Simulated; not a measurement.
**AgNO3: single points about a listed cell**

How do energy, forces, pressure and gap of AgNO3 change under moves of single atoms, random distortions, further strains and shifts, other functionals? Each case is one self-consistent run.

Program: an electronic-structure code. Level of theory: DFT PBE+D3(BJ), scalar-relativistic, plane waves, PAW. These are calculated values, not measurements.

3 further runs of the same task are left out: 2 that didn't finish, 1 set aside as unsound or not needed.

## 1. The structure to begin with

Symmetry: R3m, No. 160, trigonal system. Conventional cell: a = 5.196 Å, b = 5.196 Å, c = 8.490 Å, α = 90.00°, β = 90.00°, γ = 120.00°. Around Ag (site symmetry 3m) lie 9 O at 2.73 to 2.74 Å and 3 N at 3.10 Å. Around N (site symmetry 3m) lie 3 O at 1.20 Å. O (site symmetry m) has 1 N at 1.20 Å as nearest neighbours.

As a file:

```cif
data_structure
_symmetry_space_group_name_H-M 'P 1'
_symmetry_Int_Tables_number 1
_cell_length_a 4.1241
_cell_length_b 4.1241
_cell_length_c 4.1241
_cell_angle_alpha 78.093
_cell_angle_beta 78.093
_cell_angle_gamma 78.093
_cell_volume 66.17
loop_
_atom_site_label
_atom_site_type_symbol
_atom_site_fract_x
_atom_site_fract_y
_atom_site_fract_z
_atom_site_occupancy
Ag1 Ag 0.00000 0.00000 0.00000 1
N1 N 0.42690 0.42690 0.42690 1
O1 O 0.55730 0.15710 0.55730 1
O2 O 0.55730 0.55730 0.15710 1
O3 O 0.15710 0.55730 0.55730 1
```

The structure comes from the Crystallography Open Database.

## 2. A change within a subgroup

The change: strain xx, yy, zz, yz, xz, xy = -1.4, -2.0, -0.2, +1.2, -2.0, -0.5 %; atoms moved by 0.15 Å root mean square, at most 0.22 Å.

Contents of input.yaml:

```yaml
crystal:
  lattice:
    - [2.4964499057, 1.4889256508, 2.7897327918]
    - [-2.6250394543, 1.5155811308, 2.8936527918]
    - [-0.0412104514, -2.9064472816, 2.7897193164]
  atoms:
    - { symbol: Ag, position: [-0.0166821987, 0.0019691714, -0.0166821987] }
    - { symbol: "N", position: [0.4228550988, 0.3744411614, 0.4228550988] }
    - { symbol: O, position: [0.553419707, 0.1624666623, 0.553419707] }
    - { symbol: O, position: [0.5542842885, 0.5798615025, 0.1847231043] }
    - { symbol: O, position: [0.1847231043, 0.5798615025, 0.5542842885] }
basis:
  ecutwfc: 420
kpoints:
  mp_grid: { grid: [6, 6, 6] }
hamiltonian:
  xc: pbe
  dispersion: d3bj
scf:
  occupations: { method: gaussian, width: 0.02 }
output:
  forces: true
  stress: true
  eigenvalues: true
```

Started as:

```bash
$ dft run input.yaml --threads 1 --pin off --max-ram 2560MiB --backend cpu --events-out ev --progress --plain --runs-dir out
```

Log:

```text
Warning: 1 symmetry operations that the atoms keep within the bar at which the run's group was sought (crystal.symmetry.tolerance 1.0e-5, or twice it) were not taken beside the 1 unitary ones that the detection took (of a slab, those that keep its plane). If the more symmetric cell is meant, write the vectors of crystal.lattice to more decimals, or, with the positions in fractional coordinates, give it by lengths and angles (which lays the cell in the standard orientation, to which the deck's other Cartesian keys then refer), with the lengths that are meant to be equal typed equal, the angles likewise, and each angle that the symmetry fixes typed at its exact value (of a frozen-density pass: in the run whose state it reads). The detection then takes those 1 too, where the atoms keep them as a group. The lattice (crystal.lattice as typed, or as saved on a frozen-density pass laid at its state's geometry) misses each of them by more than the tolerance, the farthest off changing a squared length by the fraction 1.2e-5. The run does not impose them: its cell is that one, or, where this deck is also told that its lattice was moved onto its group, that cell laid onto the operations that were taken. If the cell is strained on purpose, what lies past the tolerance is rightly left out.
Warning: RAYON_NUM_THREADS=1 ignored (pool sized by the plan → 1); use --threads N
Engine: dft, x86_64-unknown-linux-gnu
Pseudopotentials: kind: paw
Pseudopotential: Ag, paw, valence charge 19, recommended cutoff 420 eV (normal), Ag.paw
Pseudopotential: N, paw, valence charge 5, recommended cutoff 420 eV (normal), N.paw
Pseudopotential: O, paw, valence charge 6, recommended cutoff 420 eV (normal), O.paw
Functional definition: PBE
  parameter kappa = 0.804
  parameter beta = 0.06672455060314922
  exchange = pbe_x(kappa = kappa, mu = beta*pi^2/3)
  correlation = pbe_c(beta = beta)
Crystal: 5 atoms, lattice volume = 63.736 Å³
Basis set: ecut = 420 eV, 1253 PW (Γ), exchange–correlation on 54×60×54 points (8 copies of the dense FFT grid, shifted against one another)
Bands: 26, of which v1, the nominal top of the filled ones, is band 21 counted from 1 (20 counted from 0)
Symmetry: 1 space group operations
Space group: P1 (ITA 1), of the structure as read, at distance tolerance 4.0e-5 Å
k-points: 112 of 216 (time reversal used)
Non-local potential: Ag, projectors of the file, l = 0: 3, l = 1: 2, l = 2: 2, l = 3: 1
Non-local potential: N, projectors of the file, l = 0: 2, l = 1: 2, l = 2: 1
Non-local potential: O, projectors of the file, l = 0: 2, l = 1: 2, l = 2: 1
PAW form: soft (Blöchl's): semilocal exchange-correlation on the pseudo side does not see the compensation charge
PAW one-centre angular grid: Ag, 590 points (default); XC on 64 Gauss nodes
PAW one-centre angular grid: N, 110 points (default); XC on 64 Gauss nodes
PAW one-centre angular grid: O, 110 points (default); XC on 64 Gauss nodes
Initial density: superposition of atomic densities (neutral atoms: chi_scale 0, normalization atom), corrected by the library's trained network
Initial wavefunctions: pseudopotential atomic-orbital guess
Functional: x = pbe(κ = 0.804, μ = 0.2195149727645171), c = pbe(β = 0.06672455060314922)
SCF iter   1: F=—  HF=-9666.652269 eV  |F-HF|=—  |Δ(HF+E_count)|=         —  Δρ=1.30e-2  dr2=8.67e-2  ethr=1.77e-3  ⟨swp⟩=6.7  Hψ=13229  notcnv=0
preconditioner: auto → Resta (q_TF=auto, 2.545 Å⁻¹)  ε∞=5.1  [insulator: Δε(μ)=0.750 eV  Ē_g=13.021 eV  σ=0.020 eV  W_gap=1.00  n_scr=20 (ndim 8)  ℏωp=26.3 eV  f_vac=0.115  D(μ)=0.00/eV (n_scr^D=0)  ε∞_Penn≈5.1]
SCF iter   2: F=—  HF=-9666.637953 eV  |F-HF|=—  |Δ(HF+E_count)|=   1.43e-2  Δρ=6.21e-3  dr2=1.15e-2  ethr=2.06e-4  ⟨swp⟩=2.0  Hψ=5378  notcnv=0  defer=112
SCF iter   3: F=—  HF=-9666.636836 eV  |F-HF|=—  |Δ(HF+E_count)|=   1.12e-3  Δρ=2.80e-3  dr2=3.17e-3  ethr=2.74e-5  ⟨swp⟩=2.0  Hψ=5032  notcnv=0
automatic band count: iteration 3 solves 25 bands in place of 26: the levels show a gap, and the empty bands left out lie too high to hold charge; the band table lists the bands solved (type scf.n_extra_bands for more)
SCF iter   4: F=—  HF=-9666.636818 eV  |F-HF|=—  |Δ(HF+E_count)|=   1.74e-5  Δρ=1.26e-3  dr2=7.03e-4  ethr=7.55e-6  ⟨swp⟩=3.0  Hψ=5146  notcnv=0
SCF iter   5: F=—  HF=-9666.636783 eV  |F-HF|=—  |Δ(HF+E_count)|=   3.51e-5  Δρ=2.75e-4  dr2=6.29e-5  ethr=1.67e-6  ⟨swp⟩=2.9  Hψ=4628  notcnv=0
SCF iter   6: F=—  HF=-9666.636621 eV  |F-HF|=—  |Δ(HF+E_count)|=   1.62e-4  Δρ=6.83e-5  dr2=3.85e-6  ethr=1.50e-7  ⟨swp⟩=2.0  Hψ=4142  notcnv=0
SCF iter   7: F=—  HF=-9666.636624 eV  |F-HF|=—  |Δ(HF+E_count)|=   2.80e-6  Δρ=2.67e-5  dr2=4.40e-7  ethr=9.17e-9  ⟨swp⟩=2.0  Hψ=4432  notcnv=0
SCF iter   8: F=-9666.636624 eV  HF=-9666.636624 eV  |F-HF|=2.20e-8  |Δ(HF+E_count)|=   2.83e-7  Δρ=9.86e-6  dr2=5.87e-8  ethr=2.38e-10  ⟨swp⟩=6.3  Hψ=12807  notcnv=0
SCF 1 converged in 8 iterations: F = -9666.636624 eV  dr2 = 5.87e-8
SCF converged after 8 iterations
Free energy (F): -9666.636624 eV
Harris-Foulkes:  -9666.636624 eV  (|F-HF|=2.20e-8)
Internal energy: -9666.636624 eV  (E = F + TS)
E sigma→0 (E₀):  -9666.636624 eV
Fermi energy:    7.127305 eV
--- Per-component energies (eV) ---
  E_band       = -511.305743
  E_kinetic    = 1200.550251
  E_local      = -4662.741443  (includes V_loc(G=0)·N_el)
  E_nonlocal   = 282.990694
  E_hartree    = 1902.273631
  E_xc         = -461.010618
  E_vxc        = -586.421423  (∫ρ·V_xc dr)
  E_paw        = -4512.741807  (= ΣΔE_a)
  E_vpaw       = -550.248845  (= ΣTr[D̂ρ^β])
  E_aug_tail   = 0.008033  (compensation charges beyond the density's cutoff)
  E_ewald      = -3415.266693
  E_disp       = -0.698670  (pairwise vdW)
  E_smearing   = -0.000000  (= −TS)
  E_closure    = -0.000000  (closes the sum)
  Σ components = -9666.636624   (vs F -9666.636624, Δ=0.00e0)
--- Forces (eV/Å), atoms counted from 1 ---
  atom   1  Ag     0.28332038    -0.16355655     0.19804981
  atom   2  N    -23.38797481    13.50324692     3.67905228
  atom   3  O     24.92042247   -14.38781614     0.06210001
  atom   4  O      3.45526289     8.08092216    -1.96958755
  atom   5  O     -5.27086841    -7.03285353    -1.96957966
  max |Σ_I F_I| component: 1.63e-4 eV/Å
--- Stress (GPa, compression-positive) ---
       65.825739     -12.528957       7.873194
      -12.528974      51.357985      -4.545618
        7.873191      -4.545616      -3.476913
  P = ⅓ Tr σ = 37.9023 GPa (379.023 kbar)
--- Band table (eV; the first three rows and the last of 112) ---
  k-point 0: bands = ["-83.4724", "-47.0577", "-47.0259", "-46.9745", "-24.4517", "-17.6491", "-13.7177", "-4.9059", "-4.4262", "-2.9516", "-2.2867", "1.8161", "2.6956", "2.7388", "3.5743", "3.9767", "4.0257", "4.2121", "4.8764", "5.1106", "6.6303", "7.4543", "10.1305", "14.8608", "15.5418"]
  k-point 1: bands = ["-83.4724", "-47.0578", "-47.0260", "-46.9745", "-24.4485", "-17.6465", "-13.7387", "-4.9176", "-4.3452", "-2.9487", "-2.2929", "1.8080", "2.5194", "2.8008", "3.6106", "3.9610", "4.0455", "4.1713", "4.8010", "5.1310", "6.4487", "7.8528", "10.1550", "14.2537", "15.4790"]
  k-point 2: bands = ["-83.4724", "-47.0581", "-47.0261", "-46.9745", "-24.4423", "-17.6414", "-13.7803", "-4.9473", "-4.1640", "-2.9411", "-2.3127", "1.8246", "2.1699", "2.8712", "3.6899", "3.9287", "4.0374", "4.1934", "4.7256", "5.0219", "6.3052", "8.5303", "10.1812", "13.1366", "15.7671"]
  k-point 111: bands = ["-83.4724", "-47.0588", "-47.0265", "-46.9748", "-24.4233", "-17.6540", "-13.7903", "-5.2008", "-4.1180", "-3.1305", "-2.4121", "2.1101", "2.5662", "2.7424", "4.0155", "4.0670", "4.3797", "4.6221", "4.6901", "5.2125", "6.6219", "7.3911", "10.9919", "12.7454", "13.7716"]
```

Wall time 45 s (1 thread of AMD EPYC, shared host); peak memory 0.47 GiB.

Sizes of the forces (eV/Å): Ag1 0.38, N2 27.26, O3 28.78, O4 9.01, O5 9.01.

## 3. A single atom displaced

Against the listed cell: atom 3 (O) moved by 0.38 Å.

Contents of input.yaml:

```yaml
crystal:
  lattice:
    - [2.598, 1.4999559994, 2.83]
    - [-2.598, 1.4999559994, 2.83]
    - [0.0, -2.9999119987, 2.83]
  atoms:
    - { symbol: Ag, position: [0.0, 0.0, 0.0] }
    - { symbol: "N", position: [0.4269, 0.4269, 0.4269] }
    - { symbol: O, position: [0.6014696113, 0.2012696113, 0.6014696113] }
    - { symbol: O, position: [0.5573, 0.5573, 0.1571] }
    - { symbol: O, position: [0.1571, 0.5573, 0.5573] }
basis:
  ecutwfc: 420
kpoints:
  mp_grid: { grid: [6, 6, 6] }
hamiltonian:
  xc: pbe
  dispersion: d3bj
scf:
  occupations: { method: gaussian, width: 0.02 }
output:
  forces: true
  stress: true
  eigenvalues: true
```

Started as:

```bash
$ dft run input.yaml --threads 1 --pin off --max-ram 2560MiB --backend cpu --events-out ev --progress --plain --runs-dir out
```

Log:

```text
Warning: RAYON_NUM_THREADS=1 ignored (pool sized by the plan → 1); use --threads N
[... 10 set-up lines as earlier in the session ...]
Crystal: 5 atoms, lattice volume = 66.169 Å³
Basis set: ecut = 420 eV, 1293 PW (Γ), exchange–correlation on 60×60×60 points (8 copies of the dense FFT grid, shifted against one another)
Bands: 26, of which v1, the nominal top of the filled ones, is band 21 counted from 1 (20 counted from 0)
Symmetry: 2 space group operations
Space group: Cm (ITA 8), of the structure as read, at distance tolerance 4.0e-5 Å
k-points: 68 of 216 (time reversal used)
[... 10 set-up lines as earlier in the session ...]
SCF iter   1: F=—  HF=-9670.690431 eV  |F-HF|=—  |Δ(HF+E_count)|=         —  Δρ=2.95e-3  dr2=2.89e-3  ethr=1.77e-3  ⟨swp⟩=6.9  Hψ=7840  notcnv=0
preconditioner: auto → Resta (q_TF=auto, 2.529 Å⁻¹)  ε∞=4.6  [insulator: Δε(μ)=1.928 eV  Ē_g=14.032 eV  σ=0.020 eV  W_gap=1.00  n_scr=20 (ndim 8)  ℏωp=26.6 eV  f_vac=0.129  D(μ)=0.00/eV (n_scr^D=0)  ε∞_Penn≈4.6]
SCF iter   2: F=—  HF=-9670.691955 eV  |F-HF|=—  |Δ(HF+E_count)|=   1.52e-3  Δρ=1.50e-3  dr2=6.46e-4  ethr=6.89e-6  ⟨swp⟩=2.0  Hψ=3470  notcnv=0  defer=68
SCF iter   3: F=—  HF=-9670.692667 eV  |F-HF|=—  |Δ(HF+E_count)|=   7.11e-4  Δρ=5.53e-4  dr2=1.52e-4  ethr=1.54e-6  ⟨swp⟩=2.0  Hψ=3057  notcnv=0
automatic band count: iteration 3 solves 25 bands in place of 26: the levels show a gap, and the empty bands left out lie too high to hold charge; the band table lists the bands solved (type scf.n_extra_bands for more)
SCF iter   4: F=—  HF=-9670.692752 eV  |F-HF|=—  |Δ(HF+E_count)|=   8.53e-5  Δρ=1.47e-4  dr2=1.35e-5  ethr=3.61e-7  ⟨swp⟩=2.0  Hψ=2508  notcnv=0
SCF iter   5: F=—  HF=-9670.692765 eV  |F-HF|=—  |Δ(HF+E_count)|=   1.26e-5  Δρ=1.22e-4  dr2=8.63e-6  ethr=3.22e-8  ⟨swp⟩=2.0  Hψ=2830  notcnv=0
SCF iter   6: F=—  HF=-9670.692764 eV  |F-HF|=—  |Δ(HF+E_count)|=   3.73e-7  Δρ=3.09e-5  dr2=5.19e-7  ethr=2.05e-8  ⟨swp⟩=2.0  Hψ=2720  notcnv=0
SCF iter   7: F=-9670.692765 eV  HF=-9670.692765 eV  |F-HF|=4.10e-8  |Δ(HF+E_count)|=   3.56e-7  Δρ=9.61e-6  dr2=5.73e-8  ethr=2.38e-10  ⟨swp⟩=6.0  Hψ=7374  notcnv=0
SCF 1 converged in 7 iterations: F = -9670.692765 eV  dr2 = 5.73e-8
SCF converged after 7 iterations
Free energy (F): -9670.692765 eV
Harris-Foulkes:  -9670.692765 eV  (|F-HF|=4.10e-8)
Internal energy: -9670.692765 eV  (E = F + TS)
E sigma→0 (E₀):  -9670.692765 eV
Fermi energy:    6.296416 eV
--- Per-component energies (eV) ---
  E_band       = -517.746531
  E_kinetic    = 1189.340425
  E_local      = -4644.568397  (includes V_loc(G=0)·N_el)
  E_nonlocal   = 277.347370
  E_hartree    = 1895.765898
  E_xc         = -460.140484
  E_vxc        = -585.227370  (∫ρ·V_xc dr)
  E_paw        = -4509.246473  (= ΣΔE_a)
  E_vpaw       = -546.172913  (= ΣTr[D̂ρ^β])
  E_aug_tail   = 0.007802  (compensation charges beyond the density's cutoff)
  E_ewald      = -3418.511675
  E_disp       = -0.687232  (pairwise vdW)
  E_smearing   = -0.000000  (= −TS)
  E_closure    = -0.000000  (closes the sum)
  Σ components = -9670.692765   (vs F -9670.692765, Δ=0.00e0)
--- Forces (eV/Å), atoms counted from 1 ---
  atom   1  Ag     0.13501625    -0.07795167     0.19987284
  atom   2  N      1.69088139    -0.97623083     3.06274108
  atom   3  O      1.99247330    -1.15035500    -1.02154522
  atom   4  O      0.18948990     4.73709778    -1.12056145
  atom   5  O     -4.00770206    -2.53265196    -1.12056145
  max |Σ_I F_I| component: 1.59e-4 eV/Å
--- Stress (GPa, compression-positive) ---
       12.918982       4.226429       1.909760
        4.226429      17.799242      -1.102600
        1.909761      -1.102601      -0.437542
  P = ⅓ Tr σ = 10.0936 GPa (100.936 kbar)
--- Band table (eV; the first three rows and the last of 68) ---
  k-point 0: bands = ["-83.8363", "-47.4183", "-47.3788", "-47.3579", "-21.9823", "-16.1972", "-15.5109", "-5.0205", "-3.3158", "-2.5204", "-2.4698", "2.0892", "2.1394", "2.6211", "2.6573", "3.6641", "3.7516", "3.7777", "4.4045", "4.4383", "4.8958", "7.2574", "9.3900", "13.7925", "15.3523"]
  k-point 1: bands = ["-83.8363", "-47.4183", "-47.3788", "-47.3580", "-21.9740", "-16.2118", "-15.5212", "-4.8946", "-3.3503", "-2.5590", "-2.4669", "2.0021", "2.1036", "2.5757", "2.7232", "3.5689", "3.6444", "3.8434", "4.3333", "4.4363", "4.9961", "7.6191", "9.4027", "13.4198", "14.7162"]
  k-point 2: bands = ["-83.8363", "-47.4185", "-47.3790", "-47.3580", "-21.9574", "-16.2425", "-15.5403", "-4.6040", "-3.4227", "-2.6957", "-2.4360", "1.7583", "1.9653", "2.6325", "2.9307", "3.3198", "3.6355", "3.8657", "4.0925", "4.4941", "5.1723", "8.3530", "9.4671", "12.2298", "15.1025"]
  k-point 67: bands = ["-83.8363", "-47.4191", "-47.3792", "-47.3583", "-21.9204", "-16.2536", "-15.5831", "-4.5872", "-3.8770", "-2.7687", "-2.4490", "1.8987", "2.0909", "2.9391", "3.2662", "3.7048", "3.9932", "4.0007", "4.3071", "4.4650", "5.0266", "7.3098", "10.3189", "12.6333", "14.2258"]
```

Wall time 21 s (1 thread of AMD EPYC, shared host); peak memory 0.46 GiB.

## 4. A single atom displaced

Against the listed cell: atom 3 (O) moved by 0.37 Å.

Edit input.yaml of step 3 so:

```diff
@@ -8,3 +8,3 @@
     - { symbol: "N", position: [0.4269, 0.4269, 0.4269] }
-    - { symbol: O, position: [0.6014696113, 0.2012696113, 0.6014696113] }
+    - { symbol: O, position: [0.5898958484, 0.2364471956, 0.5535831044] }
     - { symbol: O, position: [0.5573, 0.5573, 0.1571] }
```

Started as:

```bash
$ dft run input.yaml --threads 1 --pin off --max-ram 2560MiB --backend cpu --events-out ev --progress --plain --runs-dir out
```

Log:

```text
Warning: RAYON_NUM_THREADS=1 ignored (pool sized by the plan → 1); use --threads N
[... 10 set-up lines as earlier in the session ...]
Crystal: 5 atoms, lattice volume = 66.169 Å³
Basis set: ecut = 420 eV, 1293 PW (Γ), exchange–correlation on 60×60×60 points (8 copies of the dense FFT grid, shifted against one another)
Bands: 26, of which v1, the nominal top of the filled ones, is band 21 counted from 1 (20 counted from 0)
[... 2 set-up lines as earlier in the session ...]
k-points: 112 of 216 (time reversal used)
[... 10 set-up lines as earlier in the session ...]
SCF iter   1: F=—  HF=-9668.387558 eV  |F-HF|=—  |Δ(HF+E_count)|=         —  Δρ=6.38e-3  dr2=1.74e-2  ethr=1.77e-3  ⟨swp⟩=6.6  Hψ=13525  notcnv=0
preconditioner: auto → Resta (q_TF=auto, 2.529 Å⁻¹)  ε∞=4.8  [insulator: Δε(μ)=1.815 eV  Ē_g=13.207 eV  σ=0.020 eV  W_gap=1.00  n_scr=20 (ndim 8)  ℏωp=25.8 eV  f_vac=0.139  D(μ)=0.00/eV (n_scr^D=0)  ε∞_Penn≈4.8]
SCF iter   2: F=—  HF=-9668.387311 eV  |F-HF|=—  |Δ(HF+E_count)|=   2.47e-4  Δρ=2.62e-3  dr2=2.02e-3  ethr=4.15e-5  ⟨swp⟩=2.0  Hψ=5602  notcnv=0  defer=112
SCF iter   3: F=—  HF=-9668.388270 eV  |F-HF|=—  |Δ(HF+E_count)|=   9.59e-4  Δρ=1.23e-3  dr2=6.43e-4  ethr=4.81e-6  ⟨swp⟩=2.1  Hψ=4618  notcnv=0
automatic band count: iteration 3 solves 25 bands in place of 26: the levels show a gap, and the empty bands left out lie too high to hold charge; the band table lists the bands solved (type scf.n_extra_bands for more)
SCF iter   4: F=—  HF=-9668.388672 eV  |F-HF|=—  |Δ(HF+E_count)|=   4.02e-4  Δρ=4.67e-4  dr2=1.09e-4  ethr=1.53e-6  ⟨swp⟩=2.0  Hψ=4916  notcnv=0
SCF iter   5: F=—  HF=-9668.388669 eV  |F-HF|=—  |Δ(HF+E_count)|=   2.77e-6  Δρ=1.41e-4  dr2=1.21e-5  ethr=2.60e-7  ⟨swp⟩=2.0  Hψ=4704  notcnv=0
SCF iter   6: F=—  HF=-9668.388696 eV  |F-HF|=—  |Δ(HF+E_count)|=   2.73e-5  Δρ=4.04e-5  dr2=1.02e-6  ethr=2.88e-8  ⟨swp⟩=2.0  Hψ=4326  notcnv=0
SCF iter   7: F=—  HF=-9668.388697 eV  |F-HF|=—  |Δ(HF+E_count)|=   9.49e-7  Δρ=2.11e-5  dr2=2.68e-7  ethr=2.43e-9  ⟨swp⟩=2.0  Hψ=4592  notcnv=0
SCF iter   8: F=-9668.388697 eV  HF=-9668.388697 eV  |F-HF|=1.44e-8  |Δ(HF+E_count)|=   7.99e-8  Δρ=1.02e-5  dr2=6.32e-8  ethr=2.38e-10  ⟨swp⟩=6.0  Hψ=12732  notcnv=0
SCF 1 converged in 8 iterations: F = -9668.388697 eV  dr2 = 6.32e-8
SCF converged after 8 iterations
Free energy (F): -9668.388697 eV
Harris-Foulkes:  -9668.388697 eV  (|F-HF|=1.44e-8)
Internal energy: -9668.388697 eV  (E = F + TS)
E sigma→0 (E₀):  -9668.388697 eV
Fermi energy:    6.494622 eV
--- Per-component energies (eV) ---
  E_band       = -529.262717
  E_kinetic    = 1202.475879
  E_local      = -4773.044480  (includes V_loc(G=0)·N_el)
  E_nonlocal   = 282.655528
  E_hartree    = 1948.195927
  E_xc         = -461.226742
  E_vxc        = -586.667134  (∫ρ·V_xc dr)
  E_paw        = -4513.389584  (= ΣΔE_a)
  E_vpaw       = -551.081418  (= ΣTr[D̂ρ^β])
  E_aug_tail   = 0.008019  (compensation charges beyond the density's cutoff)
  E_ewald      = -3353.379919
  E_disp       = -0.683325  (pairwise vdW)
  E_smearing   = -0.000000  (= −TS)
  E_closure    = -0.000000  (closes the sum)
  Σ components = -9668.388697   (vs F -9668.388697, Δ=0.00e0)
--- Forces (eV/Å), atoms counted from 1 ---
  atom   1  Ag     0.19860473    -0.08656328     0.08813339
  atom   2  N    -13.54670925     7.39350618    -1.60639840
  atom   3  O     21.53242739   -12.72706266     4.85164002
  atom   4  O     -2.39612827     8.68384824    -1.97671709
  atom   5  O     -5.78798989    -3.26365697    -1.35667631
  max |Σ_I F_I| component: 2.05e-4 eV/Å
--- Stress (GPa, compression-positive) ---
       58.332519     -18.596887      15.606973
      -18.596896      41.415380      -9.585766
       15.606976      -9.585767       2.761850
  P = ⅓ Tr σ = 34.1699 GPa (341.699 kbar)
--- Band table (eV; the first three rows and the last of 112) ---
  k-point 0: bands = ["-83.8489", "-47.4285", "-47.4031", "-47.3609", "-24.3723", "-17.4862", "-16.1350", "-4.8953", "-4.5233", "-2.9634", "-2.4778", "1.8616", "2.2742", "2.4887", "2.7912", "3.6309", "3.6517", "3.7763", "4.3249", "4.5184", "5.1725", "7.3720", "10.4166", "14.3838", "15.2914"]
  k-point 1: bands = ["-83.8489", "-47.4285", "-47.4032", "-47.3609", "-24.3682", "-17.4854", "-16.1527", "-4.9140", "-4.4201", "-2.9568", "-2.4833", "1.8139", "2.1847", "2.5042", "2.7902", "3.5672", "3.6190", "3.7591", "4.2966", "4.4554", "5.2566", "7.7515", "10.3704", "13.5832", "14.8901"]
  k-point 2: bands = ["-83.8489", "-47.4287", "-47.4033", "-47.3609", "-24.3601", "-17.4840", "-16.1879", "-4.9480", "-4.1959", "-2.9557", "-2.4949", "1.6948", "1.8869", "2.5445", "2.9843", "3.3455", "3.6173", "3.7953", "4.1633", "4.3863", "5.4009", "8.5948", "10.2042", "12.1910", "15.3769"]
  k-point 111: bands = ["-83.8489", "-47.4293", "-47.4035", "-47.3612", "-24.3373", "-17.5184", "-16.1903", "-5.2387", "-4.0862", "-2.9194", "-2.7527", "1.7403", "2.1298", "2.8717", "3.2038", "3.6427", "3.9436", "4.0664", "4.2216", "4.3533", "5.3688", "7.8075", "10.6464", "12.6198", "13.7201"]
```

Wall time 40 s (1 thread of AMD EPYC, shared host); peak memory 0.51 GiB.

Sizes of the forces (eV/Å): Ag1 0.23, N2 15.52, O3 25.48, O4 9.22, O5 6.78.

(Continued in part 2 of 2.)
